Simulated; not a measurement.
# Si2Mo: stress in a strained cell

Si2Mo is deformed so: equal xx and yy strain of -3 %. What stress and forces result, by LAPW, PAW and all-electron datasets made for the crystal?

Program: an electronic-structure code. Level of theory: DFT PBE, scalar-relativistic. These are calculated values, not measurements.

**1. The system as given**

It takes space group I4/mmm (No. 139, tetragonal). The conventional cell has a = 3.200 Å, b = 3.200 Å, c = 7.861 Å, α = 90.00°, β = 90.00°, γ = 90.00°. Si (site symmetry 4mm) has 5 Si at 2.61 to 2.63 Å and 5 Mo at 2.62 Å as nearest neighbours. Mo (site symmetry 4/mmm) has 10 Si at 2.62 Å as nearest neighbours.

As a file:

```xyz
3
Lattice="-1.6000 1.6000 3.9305 1.6000 -1.6000 3.9305 1.6000 1.6000 -3.9305" Properties=species:S:1:pos:R:3 pbc="T T T"
Si    0.0000    0.0000    2.6177
Si    0.0000    0.0000    5.2433
Mo    0.0000    0.0000    0.0000
```

Atoms are numbered in the order of the input: Si1, Si2, Mo3.

**2. The deformed structure**

Space group I4/mmm before, I4/mmm after.

**3. LAPW, all electrons**

input.yaml

```yaml
crystal:
  lattice:
    - [-1.552, 1.552, 3.9305]
    - [1.552, -1.552, 3.9305]
    - [1.552, 1.552, -3.9305]
  atoms:
    - { symbol: Si, position: [0.333, 0.333, 0.0] }
    - { symbol: Si, position: [0.667, 0.667, 0.0] }
    - { symbol: Mo, position: [0.0, 0.0, 0.0] }
kpoints:
  mp_grid: { grid: [12, 12, 16] }
  band_path:
    path:
      - [0.0, 0.0, 0.0]
      - [0.0, 0.0, 0.5]
      - [0.25, 0.25, 0.25]
      - [0.0, 0.5, 0.0]
      - [0.0, 0.0, 0.0]
      - [0.5, 0.5, -0.5]
      - [0.288978744, 0.711021256, -0.288978744]
      - [-0.288978744, 0.288978744, 0.288978744]
      - [0.0, 0.0, 0.0]
    npoints: 5
scf:
  occupations: { method: fermi_dirac, width: 0.03 }
hamiltonian:
  xc: pbe
  pseudopotentials: { kind: all_electron, lapw: { basis_error: 0.001 } }
output:
  forces: true
  stress: true
  eigenvalues: true
```

Run with:

```console
dft run input.yaml --threads 1 --pin off --max-ram 6144MiB --backend cpu --events-out ev --progress --plain --runs-dir out
```

Output, cut to the lines that bear on the results:

```text
Warning: crystal.symmetry: narrowed to the stabiliser of the k-point mesh — unitary ops 16 → 4; excluded 12 operations that carry a point of the 12×12×16 mesh (shift [0, 0, 0]) off the mesh (the run samples exactly the mesh kpoints.mp_grid names, as under crystal.symmetry.detect: false, [...]
LAPW: plane waves up to 7.859 Å⁻¹, error target 1.0e-3 eV per atom; small_component_spin mean_spin; Si in spheres of 1.149 Å, 12 of its electrons in bands, Dirac shells []; Mo in spheres of 1.408 Å, 30 of its electrons in bands, Dirac shells []
[...]
Pseudopotentials: kind: all_electron
Pseudopotential: Si, LAPW, valence charge 12, Koelling and Harmon's equation, gaussian nucleus
Pseudopotential: Mo, LAPW, valence charge 30, Koelling and Harmon's equation, gaussian nucleus
Functional definition: PBE
[...]
Crystal: 3 atoms, lattice volume = 37.870 Å³
Basis set: ecut = 235.29541912940255 eV, 309 PW (Γ), FFT grids on a1+a3, a2+a3, a3, exchange–correlation at level 2
Bands: 33, of which v1, the nominal top of the filled ones, is band 27 counted from 1 (26 counted from 0)
Symmetry: 4 space group operations
k-points: 632 of 2304
[...]
SCF iter   1: F=—  HF=-125964.443658 eV  |F-HF|=—  |Δ(HF+E_count)|=         —  Δρ=4.38e-2  dr2=7.83e-1  ethr=1.45e-3  ⟨swp⟩=2.0  Hψ=134331  notcnv=0
[...]
the basis was enlarged: its passes take 409.8 KiB over the memory plan, 1 of 1 planned eigensolver slots
[...]
SCF iter  10: F=-125963.688696 eV  HF=-125963.688696 eV  |F-HF|=5.40e-9  |Δ(HF+E_count)|=   4.40e-8  Δρ=2.72e-6  dr2=4.37e-9  ethr=3.23e-10  ⟨swp⟩=2.0  Hψ=58435  notcnv=0
[...]
NSCF: frozen V_eff on 41 k-points
SCF converged after 10 iterations
Free energy (F): -125963.688696 eV
[...]
E sigma→0 (E₀):  -125963.688370 eV
Entropy (-TS):   -0.000651 eV (-0.217 meV/atom)
Fermi energy:    19.505756 eV
[...]
--- Forces (eV/Å), atoms counted from 1 ---
  atom   1  Si     0.00038638     0.00038638     0.16620736
  atom   2  Si    -0.00038638    -0.00038638    -0.16620736
  atom   3  Mo     0.00000000     0.00000000    -0.00000000
[...]
--- Stress (GPa, compression-positive) ---
       21.063213      -0.003181      -0.007786
       -0.003181      21.063213      -0.007786
       -0.007786      -0.007786       8.518846
  P = ⅓ Tr σ = 16.8818 GPa (168.818 kbar)
--- Band table (eV; the first three rows and the last of 632) ---
[...]
```

Wall time 2.3 min (1 thread of Intel Xeon Platinum 8488C (Sapphire Rapids), shared host); peak memory 1.9 GiB.

This run gives: pressure 16.88 GPa; no gap; largest force 0.166 eV/Å.

**4. Frozen-core PAW**

input.yaml

```yaml
crystal:
  lattice:
    - [-1.552, 1.552, 3.9305]
    - [1.552, -1.552, 3.9305]
    - [1.552, 1.552, -3.9305]
  atoms:
    - { symbol: Si, position: [0.333, 0.333, 0.0] }
    - { symbol: Si, position: [0.667, 0.667, 0.0] }
    - { symbol: Mo, position: [0.0, 0.0, 0.0] }
kpoints:
  mp_grid: { grid: [12, 12, 16] }
scf:
  occupations: { method: fermi_dirac, width: 0.03 }
hamiltonian:
  xc: pbe
  pseudopotentials: { kind: paw }
output:
  forces: true
  stress: true
  eigenvalues: true
  efg: { contact_densities: true }
  write_density: true
  write_potential: true
  elf: true
  volumetric_format: npy
```

Run with:

```console
dft run input.yaml --threads 1 --pin off --max-ram 6144MiB --backend cpu --events-out ev --progress --plain --runs-dir out
```

Output, cut to the lines that bear on the results:

```text
Warning: crystal.symmetry: narrowed to the stabiliser of the k-point mesh — unitary ops 16 → 4; excluded 12 operations that carry a point of the 12×12×16 mesh (shift [0, 0, 0]) off the mesh (the run samples exactly the mesh kpoints.mp_grid names, as under crystal.symmetry.detect: false, [...]
Mo: output.efg is read without spin–orbit coupling, which moves field gradients at and beside such atoms by some per cent and up to a factor of two; PAW files take it under magnetization.noncollinear and magnetization.spin_orbit
[...]
Pseudopotentials: kind: paw
Pseudopotential: Si, paw, valence charge 4, recommended cutoff 420 eV (normal)
Pseudopotential: Mo, paw, valence charge 14, recommended cutoff 420 eV (normal)
Functional definition: PBE
[...]
Crystal: 3 atoms, lattice volume = 37.870 Å³
Basis set: ecut = 420 eV, 769 PW (Γ), exchange–correlation on 64×64×64 points (8 copies of the dense FFT grid, shifted against one another)
[...]
  atom   2  Si    -0.00038731    -0.00038731    -0.16753535
  atom   3  Mo     0.00000000     0.00000000    -0.00000000
[...]
--- Stress (GPa, compression-positive) ---
       21.043537      -0.003074      -0.007801
       -0.003074      21.043537      -0.007801
       -0.007801      -0.007801       8.494733
  P = ⅓ Tr σ = 16.8606 GPa (168.606 kbar)
--- PAW observables at the nuclei: V_zz in 10²¹ V/m², potentials from the cell's mean, atoms counted from 1 ---
  atom   1  Si V_zz =    -0.828858   η = 0.0039   by run symmetry: allowed
            electrostatic potential = -1369.655934 V   contact ρ = 12810.164144 e/Å³
  atom   2  Si V_zz =    -0.828858   η = 0.0039   by run symmetry: allowed
            electrostatic potential = -1369.655934 V   contact ρ = 12810.164144 e/Å³
  atom   3  Mo V_zz =    -2.965266   η = 0.0048   by run symmetry: allowed
            electrostatic potential = -6359.486565 V   contact ρ = 595250.137697 e/Å³
--- Band table (eV; the first three rows and the last of 632) ---
  k-point 0: bands = ["-43.4857", "-17.7135", "-17.5324", "-17.5323", "3.1915", "10.3875", "13.3835", "13.8096", "14.4866", "14.4866", "17.7780", "20.0725", "20.8200", "21.2270", "21.2270"]
[...]
```

Wall time 19 s (1 thread of Intel Xeon Platinum 8488C (Sapphire Rapids), shared host); peak memory 0.66 GiB.

Result: pressure 16.86 GPa; no gap; largest force 0.168 eV/Å; Vzz Si1 -0.8, Mo3 -3.0 (10²¹ V/m²).

The fields are shown in the conventional cell of this run's space group, carried over from its grid by interpolation.

Density in a lattice plane of the grid's cell (edges 3.10 and 7.86 Å, at 0.000 of the third edge), which holds Si and Mo.

Values in e/Å³, 12 rows by 6 columns:
```
3.17 1.54 0.36 0.26 0.36 1.53
0.41 0.35 0.25 0.22 0.25 0.35
0.43 0.41 0.26 0.17 0.26 0.41
0.06 0.28 0.32 0.22 0.32 0.28
0.34 0.42 0.33 0.26 0.33 0.42
0.33 0.31 0.28 0.26 0.28 0.31
0.34 0.42 0.33 0.26 0.33 0.42
0.06 0.28 0.32 0.22 0.32 0.28
0.43 0.41 0.26 0.17 0.26 0.41
0.41 0.35 0.25 0.22 0.25 0.35
3.17 1.53 0.36 0.26 0.36 1.54
6.31 4.65 0.56 0.26 0.56 4.65
```
Columns run along the first of these edges and rows up along the second, over one cell in 6 and 12 even steps from the bottom left corner. Atoms in the plane (fractional): Si at (0.00, 0.33), Si at (0.00, 0.67), Mo at (0.00, 0.00).

ELF in the same plane.

Ten even steps from ' ' (0.12) to '@' (0.73):
```
@@@@##....--....##@@
**==::..--==--..::==
..::::----------::::
@@@@##==..  ..==##@@
%%%%%%==..  ..==%%%%
--..==++::  ::++==..
==::==##++--++##==::
..==%%%%**==**%%%%==
****##**==--==**##**
++++++==------==++++
****##**==--==**##**
..==%%%%**==**%%%%==
==::==##++--++##==::
--..==++::  ::++==..
%%%%%%==..  ..==%%%%
@@@@##==..  ..==##@@
..::::----------::::
**==::..--==--..::==
@@@@##....--....##@@
..##%%::..--..::%%##
```
Columns run along the first of these edges and rows up along the second, over one cell in 10 and 20 even steps from the bottom left corner. Atoms in the plane (fractional): Si at (0.00, 0.33), Si at (0.00, 0.67), Mo at (0.00, 0.00).

Both are smooth fields of the valence electrons: close to the nuclei they are not physical.

The highest ELF values outside the cores: 0.76 on the Si–Mo line, 0.8 Å from Si.

**5. All-electron PAW on datasets made for the crystal**

Changes to input.yaml since step 4:

```diff
@@ -15,3 +15,3 @@
   xc: pbe
-  pseudopotentials: { kind: paw }
+  pseudopotentials: { kind: all_electron, datasets: crystal }
 output:
@@ -21,5 +21 @@
   efg: { contact_densities: true }
-  write_density: true
-  write_potential: true
-  elf: true
-  volumetric_format: npy
```

Run with:

```console
dft run input.yaml --threads 1 --pin off --max-ram 6144MiB --backend cpu --events-out ev --progress --plain --runs-dir out
```

Output, cut to the lines that bear on the results:

```text
Warning: crystal.symmetry: narrowed to the stabiliser of the k-point mesh — unitary ops 16 → 4; excluded 12 operations that carry a point of the 12×12×16 mesh (shift [0, 0, 0]) off the mesh (the run samples exactly the mesh kpoints.mp_grid names, as under crystal.symmetry.detect: false, [...]
Mo: output.efg is read without spin–orbit coupling, which moves field gradients at and beside such atoms by some per cent and up to a factor of two; PAW files take it under magnetization.noncollinear and magnetization.spin_orbit
[...]
Pseudopotentials: kind: all_electron
Pseudopotential: Si, paw, valence charge 12, recommended cutoff 300 eV (normal), Koelling and Harmon's equation, gaussian nucleus
Pseudopotential: Mo, paw, valence charge 14, recommended cutoff 300 eV (normal), Koelling and Harmon's equation, gaussian nucleus
Functional definition: PBE
[...]
Crystal: 3 atoms, lattice volume = 37.870 Å³
[...]
  atom   2  Si    -0.00038617    -0.00038617    -0.16596427
  atom   3  Mo     0.00000000    -0.00000000     0.00000000
[...]
--- Stress (GPa, compression-positive) ---
       21.061679      -0.003204      -0.007793
       -0.003204      21.061679      -0.007793
       -0.007793      -0.007793       8.516396
  P = ⅓ Tr σ = 16.8799 GPa (168.799 kbar)
  It holds what live shells' own plane waves past their cutoff add
--- PAW observables at the nuclei: V_zz in 10²¹ V/m², potentials from the cell's mean, atoms counted from 1 ---
  atom   1  Si V_zz =    -0.815716   η = 0.0040   by run symmetry: allowed
            electrostatic potential = -1369.450782 V   contact ρ = 12819.153410 e/Å³
  atom   2  Si V_zz =    -0.815716   η = 0.0040   by run symmetry: allowed
            electrostatic potential = -1369.450782 V   contact ρ = 12819.153410 e/Å³
  atom   3  Mo V_zz =    -3.014267   η = 0.0047   by run symmetry: allowed
            electrostatic potential = -6359.515915 V   contact ρ = 595304.225783 e/Å³
--- Band table (eV; the first three rows and the last of 632) ---
  k-point 0: bands = ["5.4609", "12.6563", "15.6501", "16.0801", "16.7568", "16.7568", "20.0489", "22.3452", "23.0877"]
[...]
```

Wall time 37 s (1 thread of Intel Xeon Platinum 8488C (Sapphire Rapids), shared host); peak memory 1.1 GiB.

Result: pressure 16.88 GPa; no gap; largest force 0.166 eV/Å; Vzz Si1 -0.8, Mo3 -3.0 (10²¹ V/m²).

**6. Side by side**

Stress (GPa, compression positive):

| method | xx | yy | zz | yz | xz | xy |
| --- | --- | --- | --- | --- | --- | --- |
| LAPW | 21.06 | 21.06 | 8.52 | -0.01 | -0.01 | 0.00 |
| PAW | 21.04 | 21.04 | 8.49 | -0.01 | -0.01 | 0.00 |
| crystal datasets | 21.06 | 21.06 | 8.52 | -0.01 | -0.01 | 0.00 |

Forces (eV/Å):

| atom | LAPW x | LAPW y | LAPW z | PAW x | PAW y | PAW z | crystal datasets x | crystal datasets y | crystal datasets z |
| --- | --- | --- | --- | --- | --- | --- | --- | --- | --- |
| Si1 | 0.000 | 0.000 | 0.166 | 0.000 | 0.000 | 0.168 | 0.000 | 0.000 | 0.166 |
| Si2 | 0.000 | 0.000 | -0.166 | 0.000 | 0.000 | -0.168 | 0.000 | 0.000 | -0.166 |
| Mo3 | 0.000 | 0.000 | 0.000 | 0.000 | 0.000 | 0.000 | 0.000 | 0.000 | 0.000 |

| method | pressure (GPa) | largest force (eV/Å) | Vzz Si1 (10²¹ V/m²) | Vzz Mo3 (10²¹ V/m²) | SCF cycles, all passes |
| --- | --- | --- | --- | --- | --- |
| LAPW | 16.88 | 0.166 | – | – | 10 |
| PAW | 16.86 | 0.168 | -0.83 | -2.97 | 6 |
| crystal datasets | 16.88 | 0.166 | -0.82 | -3.01 | 9 |

**7. What came out**

| quantity | value |
| --- | --- |
| pressure | LAPW 16.88, PAW 16.86, crystal datasets 16.88 GPa |
| largest shear or deviatoric stress (LAPW) | 8.36 GPa |

The largest part of the stress beyond the pressure is 8.36 GPa in size, in the zz component; the atoms are carried along and not relaxed. No run of the undeformed cell stands beside it, so the pressure holds what the given cell had before the change. PAW: stress within 0.02 GPa of LAPW, forces within 1 meV/Å. Crystal datasets: stress within 0.01 GPa of LAPW, forces within 1 meV/Å. The k mesh doesn't keep the crystal's whole symmetry, which leaves small spurious terms.
